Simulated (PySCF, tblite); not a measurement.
# C14H9FO2: NMR shifts

Aim: compute the NMR shifts of C14H9FO2 (`O=C(F)c1ccc(C(=O)c2ccccc2)cc1`).

Programs: tblite 0.8.0 and PySCF 2.14.0, with routines of our own; each step states its level. All values are computed. Atoms count from 0.

**Measured values to compare with.**

Mengjie Cen, Xi Yang, Shanshan Zhang, Liguang Gan, Long Liu, Tieqiao Chen, Facile synthesis of acyl fluorides through deoxyfluorination of carboxylic acids (Electronic Supplementary Information) reports, for a solution: 19F shift of F2 in CDCl3 against CFCl3 19.9 ppm.

The runs below are set against these values where they give the same quantity.

## 1. The starting structure

26 atoms, charge 0, multiplicity 1; geometry from: force field, distance geometry or constructed start.

## 2. Geometry optimisation with GFN2-xTB

Job settings and geometry (Å):

```
{"job": {"kind": "relax", "xc": "GFN2-xTB", "basis": "xTB"}, "charge": 0, "multiplicity": 1}
O      4.743100    -2.502700     0.895000
C      4.554800    -1.291800     0.888200
F      5.583700    -0.513000     1.270600
C      3.288100    -0.640400     0.507000
C      3.183200     0.747300     0.558900
C      1.978900     1.361600     0.190300
C      0.882600     0.588000    -0.202800
C     -0.363800     1.287100    -0.594800
O     -0.284500     2.378600    -1.144800
C     -1.707600     0.689300    -0.348400
C     -1.981800    -0.050200     0.805000
C     -3.257900    -0.583900     1.004800
C     -4.260900    -0.367200     0.063100
C     -3.989800     0.386200    -1.087000
C     -2.721300     0.926600    -1.286300
C      0.997200    -0.808000    -0.253100
C      2.200900    -1.422300     0.104700
H      4.027100     1.359800     0.860000
H      1.902000     2.450200     0.216000
H     -1.218900    -0.201600     1.573000
H     -3.474700    -1.152100     1.904200
H     -5.252400    -0.778300     0.216300
H     -4.774100     0.569600    -1.808100
H     -2.523100     1.515200    -2.175000
H      0.174400    -1.424900    -0.603200
H      2.282100    -2.509600     0.058900
```

Command:

```
OMP_NUM_THREADS=2 python large_run.py task.json out
```

This one command runs all jobs of the session in turn.

The log of the run:

```text
step      E/eV     max force
  0   -1289.59682    3.265
  1   -1289.62593    4.152
  2   -1289.72349    0.641
  3   -1289.73912    0.438
  4   -1289.75967    0.309
  5   -1289.76554    0.260
  6   -1289.76890    0.117
  7   -1289.77166    0.116
  8   -1289.77442    0.125
  9   -1289.77660    0.108
 10   -1289.77859    0.121
 11   -1289.78051    0.129
 12   -1289.78270    0.150
 13   -1289.78476    0.109
 14   -1289.78625    0.066
 15   -1289.78678    0.064
 16   -1289.78766    0.064
 17   -1289.78788    0.076
 18   -1289.78824    0.049
 19   -1289.78879    0.045
 20   -1289.78906    0.045
 21   -1289.78958    0.058
 22   -1289.78992    0.055
 23   -1289.79026    0.055
 24   -1289.79071    0.058
 25   -1289.79130    0.087
 26   -1289.79195    0.079
 27   -1289.79266    0.061
 28   -1289.79336    0.055
 29   -1289.79392    0.053
 30   -1289.79424    0.036
 31   -1289.79444    0.033
 32   -1289.79464    0.033
 33   -1289.79492    0.051
 34   -1289.79522    0.045
 35   -1289.79546    0.027
 36   -1289.79563    0.027
 37   -1289.79578    0.046
 38   -1289.79593    0.047
 39   -1289.79607    0.031
 40   -1289.79620    0.029
 41   -1289.79632    0.030
 42   -1289.79645    0.040
 43   -1289.79658    0.032
 44   -1289.79672    0.026
 45   -1289.79687    0.028
 46   -1289.79706    0.043
 47   -1289.79726    0.041
 48   -1289.79743    0.025
 49   -1289.79757    0.023
 50   -1289.79769    0.035
 51   -1289.79783    0.039
 52   -1289.79796    0.026
 53   -1289.79809    0.029
 54   -1289.79821    0.029
 55   -1289.79835    0.039
 56   -1289.79849    0.032
 57   -1289.79862    0.022
 58   -1289.79873    0.022
 59   -1289.79886    0.034
 60   -1289.79899    0.035
 61   -1289.79912    0.021
 62   -1289.79921    0.022
 63   -1289.79929    0.021
 64   -1289.79936    0.021
 65   -1289.79941    0.015
```

Along the way:

```
step  energy from step 0 (eV)  largest force (eV/Å)
   0                   0.0000                3.2652
   1                  -0.0291                4.1522
   2                  -0.1267                0.6413
   3                  -0.1423                0.4376
   4                  -0.1628                0.3087
   5                  -0.1687                0.2606
   6                  -0.1721                0.1174
   7                  -0.1748                0.1164
   8                  -0.1776                0.1251
  12                  -0.1859                0.1502
  17                  -0.1911                0.0756
  22                  -0.1931                0.0544
  27                  -0.1958                0.0613
  32                  -0.1978                0.0330
  36                  -0.1988                0.0269
  41                  -0.1995                0.0296
  46                  -0.2002                0.0422
  51                  -0.2010                0.0396
  56                  -0.2017                0.0319
  61                  -0.2023                0.0210
  62                  -0.2024                0.0222
  63                  -0.2025                0.0211
  64                  -0.2025                0.0216
  65                  -0.2026                0.0146
```

Close pairs (by a distance rule), those that changed most:

```
   bond  before (Å)  after (Å)  change (Å)
  O0–C1       1.225      1.184      -0.041
  C1–F2       1.346      1.368      +0.022
  C4–C5       1.401      1.380      -0.022
C15–C16       1.398      1.379      -0.019
C12–C13       1.401      1.386      -0.015
C10–C11       1.398      1.383      -0.015
C10–H19       1.093      1.080      -0.013
C16–H25       1.091      1.079      -0.012
```

The next job starts from the end point, and lists it.

## 3. Optimising the geometry at PBE0-D3(BJ)/def2-SVP

Job settings and geometry (Å):

```
{"job": {"xc": "PBE0", "basis": "def2-SVP", "d3": "d3bj", "grid": 1, "kind": "geom"}, "charge": 0, "multiplicity": 1}
O      4.640742    -2.529605     0.927292
C      4.435586    -1.363178     0.915783
F      5.439971    -0.514819     1.292153
C      3.215370    -0.645484     0.542078
C      3.136568     0.747354     0.572343
C      1.967850     1.373095     0.190082
C      0.861416     0.624480    -0.207358
C     -0.358450     1.349874    -0.672349
O     -0.262777     2.396931    -1.277328
C     -1.667584     0.720133    -0.383044
C     -1.880788    -0.063400     0.749942
C     -3.124369    -0.622842     0.977952
C     -4.159229    -0.413916     0.079688
C     -3.958453     0.378127    -1.039932
C     -2.723046     0.953880    -1.263624
C      0.942916    -0.767677    -0.239410
C      2.112793    -1.398233     0.129728
H      3.990942     1.328706     0.882267
H      1.893427     2.450222     0.189176
H     -1.082814    -0.213839     1.462278
H     -3.288316    -1.224075     1.859896
H     -5.125674    -0.861256     0.258056
H     -4.766988     0.549974    -1.734473
H     -2.547076     1.581512    -2.124273
H      0.097469    -1.348575    -0.576465
H      2.197887    -2.473821     0.101960
```

The log of the run:

```text
step   0  E = -787.78733184  max force = 0.023012
step   1  E = -787.78939605  max force = 0.010047
step   2  E = -787.78968275  max force = 0.010028
step   3  E = -787.79023070  max force = 0.004580
step   4  E = -787.79009561  max force = 0.010386
step   5  E = -787.79029241  max force = 0.007493
step   6  E = -787.79040067  max force = 0.003009
step   7  E = -787.79042904  max force = 0.001712
step   8  E = -787.79045447  max force = 0.001484
step   9  E = -787.79046654  max force = 0.000610
step  10  E = -787.79047323  max force = 0.000365
optimisation converged
```

Run time: 2.3 min. Hardware: 2 threads of Intel Xeon 6975P-C, shared host; peak memory 1.6 GiB.

Relaxation path: (the energy doesn't fall at every step)

```
step  energy from step 0 (eV)  largest force component (eV/Å)
   0                   0.0000                          1.1833
   1                  -0.0562                          0.5166
   2                  -0.0640                          0.5157
   3                  -0.0789                          0.2355
   4                  -0.0752                          0.5341
   5                  -0.0806                          0.3853
   6                  -0.0835                          0.1547
   7                  -0.0843                          0.0880
   8                  -0.0850                          0.0763
   9                  -0.0853                          0.0314
  10                  -0.0855                          0.0188
```

Distances of close pairs at the start and the end, largest changes first:

```
   bond  before (Å)  after (Å)  change (Å)
  C1–F2       1.368      1.340      -0.027
  C1–C3       1.464      1.479      +0.014
C12–H21       1.080      1.093      +0.013
C13–H22       1.080      1.092      +0.013
C16–H25       1.079      1.092      +0.012
C11–H20       1.080      1.092      +0.012
C14–H23       1.080      1.092      +0.012
 C5–H18       1.080      1.092      +0.012
```

The final coordinates are the input of the step that follows.

```
                         at the end point                value
  point group (found at 0.08 Å tolerance)                   C1
rotational constants (GHz, main isotopes)  1.319, 0.207, 0.186
                        dipole moment (D)                 3.64
```

## 4. NMR shifts: GIAO PBE0/pcSseg-2

Job settings and geometry (Å):

```
{"job": {"kind": "nmr", "xc": "PBE0", "basis": "pcSseg-2", "pop": true}, "charge": 0, "multiplicity": 1}
O      4.728780    -2.461226     1.110986
C      4.523748    -1.293692     1.070399
F      5.468742    -0.420910     1.447326
C      3.281973    -0.620001     0.634138
C      3.170153     0.775575     0.600588
C      1.984493     1.359812     0.177329
C      0.891007     0.563890    -0.185199
C     -0.343673     1.258998    -0.679568
O     -0.236131     2.314999    -1.268154
C     -1.684282     0.647569    -0.442221
C     -1.949411    -0.203978     0.638592
C     -3.238626    -0.690382     0.843906
C     -4.266060    -0.340330    -0.030668
C     -4.010797     0.515242    -1.104356
C     -2.729488     1.015958    -1.300365
C      1.013302    -0.831962    -0.159898
C      2.205578    -1.422022     0.240072
H      4.017820     1.392672     0.901094
H      1.880724     2.444805     0.116693
H     -1.153291    -0.466970     1.338101
H     -3.442663    -1.344140     1.694850
H     -5.274163    -0.730593     0.128644
H     -4.817777     0.795679    -1.785180
H     -2.507655     1.704176    -2.118584
H      0.177885    -1.458866    -0.477180
H      2.324292    -2.507192     0.254450
```

Method: GIAO PBE0/pcSseg-2 NMR shielding, non-relativistic, gas phase.

The log of the run:

```text
nearly dependent basis: matrix products in double precision
start: PBE on a coarse grid of 22932 points
cycle   1  E = -788.2325131660  dE =  2.756e+00  |g| = 1.362e+00  |ddm| = 4.420e+00
cycle   2  E = -784.7130879977  dE =  3.519e+00  |g| = 3.793e+00  |ddm| = 8.425e+00
cycle   3  E = -788.1425694621  dE = -3.429e+00  |g| = 1.289e+00  |ddm| = 7.571e+00
cycle   4  E = -788.5812129729  dE = -4.386e-01  |g| = 2.297e-01  |ddm| = 2.103e+00
cycle   5  E = -788.5553743711  dE =  2.584e-02  |g| = 3.748e-01  |ddm| = 6.372e-01
cycle   6  E = -788.5930276099  dE = -3.765e-02  |g| = 8.112e-02  |ddm| = 4.647e-01
cycle   7  E = -788.5945417644  dE = -1.514e-03  |g| = 2.705e-02  |ddm| = 1.097e-01
cycle   8  E = -788.5946614172  dE = -1.197e-04  |g| = 1.688e-02  |ddm| = 4.301e-02
cycle   9  E = -788.5947207580  dE = -5.934e-05  |g| = 4.290e-03  |ddm| = 1.689e-02
final grid: 218140 points
cycle  10  E = -788.6138079141  dE = -1.088e-02  |g| = 8.955e-02  |ddm| = 8.101e-01
cycle  11  E = -788.6102538073  dE =  3.554e-03  |g| = 1.658e-01  |ddm| = 2.019e-01
cycle  12  E = -788.6153385042  dE = -5.085e-03  |g| = 2.271e-02  |ddm| = 1.572e-01
cycle  13  E = -788.6154248491  dE = -8.634e-05  |g| = 7.955e-03  |ddm| = 3.235e-02
cycle  14  E = -788.6154345428  dE = -9.694e-06  |g| = 2.117e-03  |ddm| = 7.447e-03
cycle  15  E = -788.6154353218  dE = -7.791e-07  |g| = 1.097e-03  |ddm| = 3.240e-03
cycle  16  E = -788.6154355980  dE = -2.761e-07  |g| = 3.153e-04  |ddm| = 1.261e-03
cycle  17  E = -788.6154356172  dE = -1.924e-08  |g| = 6.652e-05  |ddm| = 3.172e-04
converged SCF energy = -788.6154356172

GIAO shielding tensors (ppm)
atom      isotropic    diamagn.    paramagn.     s11        s22        s33       span
  0 O      -94.142     394.727    -488.869   -357.884   -205.739    281.196    639.081
  1 C       16.985     249.850    -232.866    -94.146     42.292    102.808    196.955
  2 F      160.544     463.744    -303.200    -60.068    261.568    280.133    340.200
  3 C       46.343     256.325    -209.982    -53.633     37.378    155.285    208.918
  4 C       42.628     254.457    -211.829    -63.181     16.035    175.029    238.210
  5 C       42.511     258.566    -216.055    -67.124     18.854    175.804    242.928
  6 C       30.821     253.213    -222.392    -68.140      2.362    158.241    226.382
  7 C      -20.266     254.946    -275.212   -106.180    -39.761     85.144    191.324
  8 O     -319.496     400.582    -720.078   -951.046   -365.454    358.012   1309.058
  9 C       38.203     254.022    -215.819    -56.419      9.940    161.087    217.507
 10 C       42.390     261.476    -219.085    -59.607     15.461    171.317    230.923
 11 C       47.710     254.482    -206.771    -64.735     33.374    174.492    239.227
 12 C       40.651     251.705    -211.055    -75.977     23.919    174.011    249.988
 13 C       45.224     252.602    -207.378    -68.675     29.740    174.607    243.281
 14 C       42.209     256.790    -214.581    -69.974     17.890    178.710    248.684
 15 C       43.571     262.887    -219.316    -56.185     15.614    171.285    227.470
 16 C       42.018     258.842    -216.824    -68.939     19.122    175.872    244.811
 17 H       22.767      29.598      -6.831     18.554     21.865     27.881      9.327
 18 H       22.714      33.788     -11.074     18.595     22.016     27.531      8.936
 19 H       23.308      39.046     -15.738     18.503     21.323     30.098     11.595
 20 H       23.565      31.623      -8.058     20.022     23.246     27.428      7.405
 21 H       23.354      25.731      -2.377     20.253     23.033     26.776      6.523
 22 H       23.375      26.570      -3.194     19.983     23.321     26.822      6.839
 23 H       22.604      33.276     -10.672     18.590     21.823     27.400      8.809
 24 H       23.197      39.436     -16.239     18.623     21.218     29.751     11.127
 25 H       22.606      35.876     -13.271     18.573     21.536     27.709      9.136
```

Wall time 70 s (2 threads of Intel Xeon 6975P-C, shared host); peak memory 2 GiB.

Shifts follow as δ = σ(reference) − σ, with reference shieldings (ppm) from runs at the same level and on the same kind of geometry: 1H TMS 31.25, 13C TMS 184.1, 19F CFCl3 175.8, 17O H2O 328.2. The references are single molecules in the gas phase, so shifts against H2O, NH3, PH3, H3PO4 or CFCl3 are not on the usual liquid scales and can be off by tens of ppm. Atoms listed in one row are averaged.

```
   atoms                  environment  σ (ppm)  δ (ppm)  measured
      C7       ketone carbonyl carbon    -20.3    204.4         –
      C1  carbonyl carbon bonded to F     17.0    167.1         –
      C6  substituted aromatic carbon     30.8    153.3         –
      C9  substituted aromatic carbon     38.2    145.9         –
     C12                  aromatic CH     40.7    143.5         –
C10, C14                  aromatic CH     42.3    141.8         –
 C4, C16                  aromatic CH     42.3    141.8         –
 C5, C15                  aromatic CH     43.0    141.1         –
      C3  substituted aromatic carbon     46.3    137.8         –
C11, C13                  aromatic CH     46.5    137.7         –
H17, H25   hydrogen on an aromatic CH    22.69     8.56         –
H18, H24   hydrogen on an aromatic CH    22.96     8.29         –
H19, H23   hydrogen on an aromatic CH    22.96     8.29         –
     H21   hydrogen on an aromatic CH    23.35     7.89         –
H20, H22   hydrogen on an aromatic CH    23.47     7.77         –
      O8                ketone oxygen   -319.5    647.6         –
      O0              carbonyl oxygen    -94.1    422.3         –
      F2         fluorine bonded to C    160.5     15.3      19.9
```

Measured values: solution, CDCl3; Mengjie Cen, Xi Yang, Shanshan Zhang, Liguang Gan, Long Liu, Tieqiao Chen, Facile synthesis of acyl fluorides through deoxyfluorination of carboxylic acids (Electronic Supplementary Information), against CFCl3.

The run also stored atomic charges by several schemes (e):

```
   atoms  Mulliken    IAO  Hirshfeld  ESP fit
      O0     -0.35  -0.40      -0.23    -0.46
      C1      0.53   0.62       0.23     0.66
      F2     -0.24  -0.28      -0.08    -0.24
      C3      0.08  -0.07      -0.02     0.01
 C4, C16     -0.08  -0.13      -0.03    -0.19
 C5, C15     -0.13  -0.13      -0.03    -0.06
      C6      0.27  -0.03       0.00     0.00
      C7      0.31   0.37       0.15     0.40
      O8     -0.39  -0.42      -0.22    -0.45
      C9      0.17  -0.06      -0.02     0.02
C10, C14     -0.14  -0.13      -0.04    -0.10
C11, C13     -0.01  -0.15      -0.05    -0.13
     C12      0.00  -0.13      -0.04    -0.11
```

Mayer bond orders: O0–C1 2.00, C1–F2 0.92, C1–C3 1.09, C3–C4 1.33, C4–C5 1.44, C5–C6 1.36, C6–C7 0.95, C7–O8 1.84, C7–C9 1.00, C9–C10 1.34, C10–C11 1.44, C11–C12 1.41, C12–C13 1.39, C13–C14 1.45, C6–C15 1.33, C15–C16 1.43, C16–C3 1.36, C14–C9 1.39.

Ring of atoms C3, C4, C5, C6, C15, C16: NICS(0) -8.1, NICS(1) -9.6, NICS(1)zz -26.7 ppm (means of both faces).

Ring of atoms C9, C10, C11, C12, C13, C14: NICS(0) -8.0, NICS(1) -9.7, NICS(1)zz -27.8 ppm (means of both faces).

(Continued in part 2 of 2.)
